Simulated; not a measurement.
# MnH2O2: what changed settings do, part 4 of 4

Aim: change settings of a sound input for MnH2O2 at random, sound and unsound, see how each run ends, and step back from each failure until it runs.

DFT PBE, scalar-relativistic, plane waves, PAW for the reference; the trials change it, as their inputs show. The steps go on from the part before.

These settings were drawn at random to show what each does; none of the numbers is a converged property of the crystal.

The input of step 2, to which the differences refer:

```yaml
crystal:
  lattice:
    - [3.6067629179, 0.0, 0.0]
    - [-1.803381459, 3.1235483124, 0.0]
    - [0.0, 0.0, 4.467537]
  atoms:
    - { symbol: Mn, position: [0.33333333, 0.66666667, 0.977243], spin: 4.0 }
    - { symbol: H, position: [0.0, 0.0, 0.017037] }
    - { symbol: H, position: [0.66666667, 0.33333333, 0.425462] }
    - { symbol: O, position: [0.0, 0.0, 0.795794] }
    - { symbol: O, position: [0.66666667, 0.33333333, 0.206939] }
basis:
  ecutwfc: 420
kpoints:
  mp_grid: { grid: [6, 6, 4] }
hamiltonian:
  xc: pbe
scf:
  occupations: { method: gaussian, width: 0.1 }
  lower_state_search: "off"
output:
  forces: true
  stress: true
  eigenvalues: true
  populations: true
magnetization:
  spin_polarized: true
```

**8. Trial 5**

Contents of input.yaml:

```yaml
crystal:
  lattice:
    - [3.6067629179, 0.0, 0.0]
    - [-1.803381459, 3.1235483124, 0.0]
    - [0.0, 0.0, 4.467537]
  atoms:
    - { symbol: Mn, position: [0.3333333333, 0.6666666667, 0.977243], spin: 4.5 }
    - { symbol: H, position: [0.0, 0.0, 0.017037] }
    - { symbol: H, position: [0.6666666667, 0.3333333333, 0.425462] }
    - { symbol: O, position: [0.0, 0.0, 0.795794] }
    - { symbol: O, position: [0.6666666667, 0.3333333333, 0.206939] }
basis:
  ecutwfc: 420
  ecutrho_ratio: 3
kpoints:
  mp_grid: { grid: [3, 3, 1], shift: [0.25, 0.25, 0.25] }
hamiltonian:
  xc: pbesol
scf:
  occupations: { method: gaussian, width: 0.1 }
  lower_state_search: "off"
  max_iter: 40
output:
  forces: true
  stress: true
  eigenvalues: true
  populations: true
magnetization:
  spin_polarized: true
```

Run with:

```sh
dft run input.yaml --threads 1 --pin off --max-ram 1331MiB --backend cpu --events-out ev --progress --plain --runs-dir out
```

Standard output:

```text
Warning: basis.ecutrho_ratio = 3 (ecutrho = 1260 eV) is below the records' recommended 1680 eV
Warning: crystal.symmetry: narrowed to the stabiliser of the k-point mesh — unitary ops 6 → 1; excluded 5 operations that carry the 3×3×1 mesh (shift [0.25, 0.25, 0.25]) neither onto itself nor onto its reverse (the run samples exactly the mesh kpoints.mp_grid names, as under crystal.symmetry.detect: false, and its converged state has the mesh's symmetry, not the crystal's; ε∞, the Born charges and the force constants of a linear response (`dielectric:` by the response, `phonons.method: dfpt`) are averaged over those of the crystal's operations that the state keeps within a tolerance, where `mesh_tensors`, `unaveraged_element` or `gamma_mean_max_change_ev_ang2` stands beside them; a row that `dielectric.field_direction` solves alone is averaged likewise, with nothing beside)
settings of this run that can trade accuracy for cost: basis.ecutrho_ratio < 4. Do not mix this run's numbers with those of runs without the same settings; the input reference describes each key
Warning: RAYON_NUM_THREADS=1 ignored (pool sized by the plan → 1); use --threads N
Engine: dft, x86_64-unknown-linux-gnu
Pseudopotentials: kind: paw
Pseudopotential: Mn, paw, valence charge 15, recommended cutoff 420 eV (normal), Mn.paw
Pseudopotential: H, paw, valence charge 1, recommended cutoff 420 eV (normal), H.paw
Pseudopotential: O, paw, valence charge 6, recommended cutoff 420 eV (normal), O.paw
Functional definition: PBEsol
  exchange = pbesol_x
  correlation = pbesol_c
Crystal: 5 atoms, lattice volume = 50.331 Å³
Basis set: ecut = 420 eV, 987 PW (Γ), exchange–correlation on 48×48×60 points (8 copies of the dense FFT grid, shifted against one another)
Bands: 22, of which v1, the nominal top of the filled ones, is band 15 counted from 1 (14 counted from 0)
Symmetry: 1 space group operations
k-points: 9
Non-local potential: Mn, projectors of the file, l = 0: 3, l = 1: 2, l = 2: 3, l = 3: 1
Non-local potential: H, projectors of the file, l = 0: 2, l = 1: 1
Non-local potential: O, projectors of the file, l = 0: 2, l = 1: 2, l = 2: 1
PAW form: soft (Blöchl's): semilocal exchange-correlation on the pseudo side does not see the compensation charge
PAW frozen core: Mn, regenerated for the run's functional, and the local potential with it (the file was generated under x = pbe(κ = 0.804, μ = 0.2195149727645171), c = pbe(β = 0.06672455060314922))
PAW frozen core: O, regenerated for the run's functional, and the local potential with it (the file was generated under x = pbe(κ = 0.804, μ = 0.2195149727645171), c = pbe(β = 0.06672455060314922))
PAW one-centre angular grid: Mn, 590 points (default); XC on 64 Gauss nodes
PAW one-centre angular grid: H, 110 points (default); XC on 64 Gauss nodes
PAW one-centre angular grid: O, 110 points (default); XC on 64 Gauss nodes
Initial density: superposition of atomic densities (chi_scale 0.1, normalization cell, long waves kept (reshape's long-wave potential 0.07 eV rms))
Starting moments: Σ|m| = 4.5 μB on 1 of 5 sites
Initial wavefunctions: pseudopotential atomic-orbital guess
Functional: x = pbesol(κ = 0.804, μ = 0.12345679012345678), c = pbesol(β = 0.046)
SCF iter   1: F=—  HF=-5030.768371 eV  |F-HF|=—  |Δ(HF+E_count)|=         —  Δρ=4.41e-1 (↑1.52e-1 ↓4.41e-1)  dr2=1.79e2  dr2_m=1.25e1  M=1.119 μB ∫|m|=1.163 μB  β_m=0.30  ethr=3.10e-3  ⟨swp⟩=5.5  Hψ=1712  notcnv=0
preconditioner: auto → Kerker (q_TF=auto, 2.489 Å⁻¹)  [metal: Δε(μ)=0.020 eV  Ē_g=12.892 eV  σ=0.100 eV  W_gap=0.11  n_scr=20 (ndim 8)  ℏωp=24.0 eV  f_vac=0.016  D(μ)=4.66/eV (n_scr^D=58)]
spin=Collinear: Kerker preconditioning applied to the charge; magnetization (m = ρ↑ − ρ↓) channel mixes plain (no charge-response kernel on spin).
SCF iter   2: F=—  HF=-5024.854319 eV  |F-HF|=—  |Δ(HF+E_count)|=    5.91e0  Δρ=1.01e-1 (↑9.66e-2 ↓1.01e-1)  dr2=1.39e1  dr2_m=1.49e-1  M=5.000 μB ∫|m|=5.000 μB  β_m=0.30  ethr=3.10e-3  ⟨swp⟩=4.0  Hψ=1153  notcnv=0  defer=30
preconditioner: auto → Resta (q_TF=auto, 2.489 Å⁻¹)  ε∞=3.8  [insulator: Δε(μ)=0.820 eV  Ē_g=14.222 eV  σ=0.100 eV  W_gap=1.00  n_scr=20 (ndim 8)  ℏωp=24.0 eV  f_vac=0.004  D(μ)=0.00/eV (n_scr^D=0)  ε∞_Penn≈3.8]
spin=Collinear: Resta preconditioning applied to the charge; magnetization (m = ρ↑ − ρ↓) channel mixes plain (no charge-response kernel on spin).
SCF iter   3: F=—  HF=-5021.824596 eV  |F-HF|=—  |Δ(HF+E_count)|=    3.03e0  Δρ=6.13e-2 (↑4.58e-2 ↓6.13e-2)  dr2=4.05e0  dr2_m=1.86e-1  M=5.000 μB ∫|m|=5.000 μB  β_m=0.30  ethr=3.10e-3  ⟨swp⟩=3.0  Hψ=957  notcnv=0  defer=23
Mixer restart at iter 3: flushing history
spin-set hold released at iteration 3 (the charge has settled, or the pull on large starting moments outlasts its swing): the magnetisation degrees of freedom join the quasi-Newton model from the next iteration; the mixer history was flushed
SCF iter   4: F=—  HF=-5020.964319 eV  |F-HF|=—  |Δ(HF+E_count)|=   8.60e-1  Δρ=3.27e-2 (↑2.29e-2 ↓3.27e-2)  dr2=7.03e-1  dr2_m=1.81e-1  M=5.000 μB ∫|m|=5.000 μB  β_m=0.40  ethr=3.10e-3  ⟨swp⟩=2.8  Hψ=886  notcnv=0  defer=33
SCF iter   5: F=—  HF=-5020.955196 eV  |F-HF|=—  |Δ(HF+E_count)|=   9.12e-3  Δρ=1.53e-2 (↑1.30e-2 ↓1.53e-2)  dr2=1.55e-1  dr2_m=5.16e-2  M=5.000 μB ∫|m|=5.000 μB  β_m=0.65  ethr=2.42e-3  ⟨swp⟩=2.1  Hψ=685  notcnv=0  defer=33
SCF iter   6: F=—  HF=-5020.992858 eV  |F-HF|=—  |Δ(HF+E_count)|=   3.77e-2  Δρ=2.43e-3 (↑2.43e-3 ↓2.12e-3)  dr2=1.03e-2  dr2_m=1.28e-4  M=5.000 μB ∫|m|=5.002 μB  β_m=0.80  ethr=5.35e-4  ⟨swp⟩=2.3  Hψ=668  notcnv=0  defer=33
SCF iter   7: F=—  HF=-5020.996109 eV  |F-HF|=—  |Δ(HF+E_count)|=   3.25e-3  Δρ=1.84e-3 (↑1.66e-3 ↓1.84e-3)  dr2=4.87e-3  dr2_m=4.88e-5  M=5.000 μB ∫|m|=5.002 μB  β_m=0.68  ethr=3.54e-5  ⟨swp⟩=2.1  Hψ=615  notcnv=0  defer=33
SCF iter   8: F=—  HF=-5020.995622 eV  |F-HF|=—  |Δ(HF+E_count)|=   4.87e-4  Δρ=5.82e-4 (↑4.33e-4 ↓5.82e-4)  dr2=4.70e-4  dr2_m=1.12e-5  M=5.000 μB ∫|m|=5.001 μB  β_m=0.81  ethr=1.68e-5  ⟨swp⟩=2.0  Hψ=586  notcnv=0  defer=33
SCF iter   9: F=—  HF=-5020.995912 eV  |F-HF|=—  |Δ(HF+E_count)|=   2.90e-4  Δρ=1.27e-4 (↑1.22e-4 ↓1.27e-4)  dr2=5.54e-5  dr2_m=2.08e-7  M=5.000 μB ∫|m|=5.001 μB  β_m=0.90  ethr=1.62e-6  ⟨swp⟩=2.1  Hψ=509  notcnv=0  defer=33
SCF iter  10: F=—  HF=-5020.995978 eV  |F-HF|=—  |Δ(HF+E_count)|=   6.67e-5  Δρ=3.72e-5 (↑3.72e-5 ↓2.97e-5)  dr2=1.93e-6  dr2_m=8.37e-8  M=5.000 μB ∫|m|=5.001 μB  β_m=0.95  ethr=1.91e-7  ⟨swp⟩=2.0  Hψ=540  notcnv=0  defer=33
SCF iter  11: F=—  HF=-5020.995981 eV  |F-HF|=—  |Δ(HF+E_count)|=   2.98e-6  Δρ=1.47e-5 (↑1.47e-5 ↓1.12e-5)  dr2=2.14e-7  dr2_m=1.05e-8  M=5.000 μB ∫|m|=5.001 μB  β_m=0.89  ethr=6.67e-9  ⟨swp⟩=2.0  Hψ=592  notcnv=0  defer=33
SCF iter  12: F=-5020.995981 eV  HF=-5020.995982 eV  |F-HF|=1.50e-8  |Δ(HF+E_count)|=   7.83e-8  Δρ=5.91e-6 (↑5.91e-6 ↓5.39e-6)  dr2=5.30e-8  dr2_m=1.80e-9  M=5.000 μB ∫|m|=5.001 μB  ethr=3.45e-10  ⟨swp⟩=10.2  Hψ=1969  notcnv=0
SCF 1 converged in 12 iterations: F = -5020.995981 eV  dr2 = 5.30e-8
SCF converged after 12 iterations
Magnetization: 5.0000 μB (17.0000 up, 12.0000 down)
Absolute magnetization: 5.0013 μB (∫|ρ↑−ρ↓|, with the PAW one-centre terms)
Spin contamination: 0.0059 ħ² per cell (⟨S²⟩ above its minimum at these occupations)
Per-site moments (μB) at R_I (Å): [(4.077767792350723, 0.8621005646753154), (0.0008759806891107239, 0.40771965650253755), (0.002367190279767251, 0.40270707998853755), (0.04869199539701644, 0.40771965650253755), (0.038512955225317114, 0.40270707998853755)]
Free energy (F): -5020.995981 eV
Harris-Foulkes:  -5020.995982 eV  (|F-HF|=1.50e-8)
Internal energy: -5020.995981 eV  (E = F + TS)
E sigma→0 (E₀):  -5020.995981 eV
Fermi energy:    6.364755 eV
--- Per-component energies (eV) ---
  E_band       = -427.986661
  E_kinetic    = 673.182827
  E_local      = -3639.318998  (includes V_loc(G=0)·N_el)
  E_nonlocal   = 356.548570
  E_hartree    = 1456.301899
  E_xc         = -271.031844
  E_vxc        = -348.064924  (∫ρ·V_xc dr)
  E_paw        = -1584.503767  (= ΣΔE_a)
  E_vpaw       = -382.955696  (= ΣTr[D̂ρ^β])
  E_aug_tail   = 0.010869  (compensation charges beyond the density's cutoff)
  E_ewald      = -2012.425763
  E_core_change = 0.240226  (= ΣΔE_core)
  E_smearing   = -0.000000  (= −TS)
  E_closure    = -0.000000  (closes the sum)
  Σ components = -5020.995981   (vs F -5020.995981, Δ=0.00e0)
--- Forces (eV/Å), atoms counted from 1 ---
  atom   1  Mn     0.00038012    -0.00147004    -0.05364869
  atom   2  H      0.00040519    -0.00254570     0.30290096
  atom   3  H     -0.00037781    -0.00164961     0.06117069
  atom   4  O     -0.00497416     0.01178253     0.10573483
  atom   5  O      0.00456640    -0.00611648    -0.41607027
  max |Σ_I F_I| component: 8.75e-5 eV/Å
--- Stress (GPa, compression-positive) ---
       -5.338411      -0.073450       0.018144
       -0.073450      -5.501667      -0.075000
        0.018144      -0.075000      -1.261048
  P = ⅓ Tr σ = -4.0337 GPa (-40.337 kbar)
--- Band table (eV; the first three rows and the last of 18) ---
  k-point 0 ↑: bands = ["-75.4675", "-44.4242", "-44.3152", "-44.3115", "-14.8074", "-13.6566", "-2.2902", "-0.9477", "0.3578", "0.6938", "2.0427", "2.3601", "3.2597", "3.3931", "3.5125", "5.2503", "5.4565", "7.6691", "10.5022", "13.7579", "14.9542", "16.4307"]
  k-point 1 ↑: bands = ["-75.4670", "-44.4232", "-44.3237", "-44.3141", "-14.4620", "-13.7942", "-2.0071", "-1.5789", "0.4930", "0.9663", "1.5424", "1.9393", "3.2140", "3.3331", "3.5728", "4.0625", "5.2554", "10.6874", "11.1871", "12.6571", "13.1523", "16.3787"]
  k-point 2 ↑: bands = ["-75.4674", "-44.4239", "-44.3170", "-44.3127", "-14.7217", "-13.6888", "-2.2169", "-1.1805", "0.4935", "0.9867", "1.6560", "2.0738", "3.2461", "3.4319", "3.5785", "4.9644", "5.3658", "8.2877", "10.9858", "13.2300", "14.5567", "16.7165"]
  k-point 8 ↓: bands = ["-70.5657", "-39.6163", "-39.5018", "-39.4929", "-14.2676", "-13.6315", "-1.6648", "-1.2647", "0.8033", "1.6514", "2.0624", "2.5393", "7.4150", "7.5238", "7.7755", "8.3134", "8.5175", "11.2431", "12.9189", "13.3714", "14.2101", "16.9398"]
--- Löwdin populations: 5 sites ---
  site symbol       q [e]    m [muB]
     0     Mn     13.7201     4.7025
     1      H      0.6959     0.0022
     2      H      0.6172     0.0053
     3      O      6.8659     0.1474
     4      O      6.8888     0.1149
  spilling = 0.007314 (of n_electrons = 29.000000)
settings of this run that can trade accuracy for cost: basis.ecutrho_ratio < 4. Do not mix this run's numbers with those of runs without the same settings; the input reference describes each key
```

Run time: 7.3 s. Hardware: 1 thread of an x86-64 CPU, shared host; peak memory 0.31 GiB.

The run converges in 12 SCF iterations on 9 irreducible k-points: pressure -4.03 GPa, largest force 0.416 eV/Å, gap between the k-points 1.82 eV, cell moment 5.00 μB. It warns that the density cutoff lies under the recommended one; that the mesh lowers the symmetry.

**9. Results**

This closing draws on all 4 parts.

| trial | keys drawn | first outcome | set back | last run, energy against the reference (per atom) | its CPU time |
| --- | --- | --- | --- | --- | --- |
| 1 | the structure, the SCF limits, the k-points, the mixing | converged | none | 4.79 meV | 5.1 s |
| 2 | the Hubbard term, the k-points, the task | refused | the Hubbard term | 3.96 meV | 8.1 s |
| 3 | the structure, the k-points, the search for lower states, the functional | converged | none | n/a | 5 s |
| 4 | the charge, the wavefunction cutoff, the k-points, the functional | converged | none | n/a | 3.3 s |
| 5 | the SCF limits, the k-points, the density cutoff, the functional | converged | none | n/a | 7.3 s |

Of the 5 drawn inputs in this table 4 converged at once. Energies (at zero smearing) are compared only where functional, U, dispersion, potentials, charge, fields and number of atoms are the reference's. These settings were drawn at random to show what each does; none of the numbers is a converged property of the crystal.
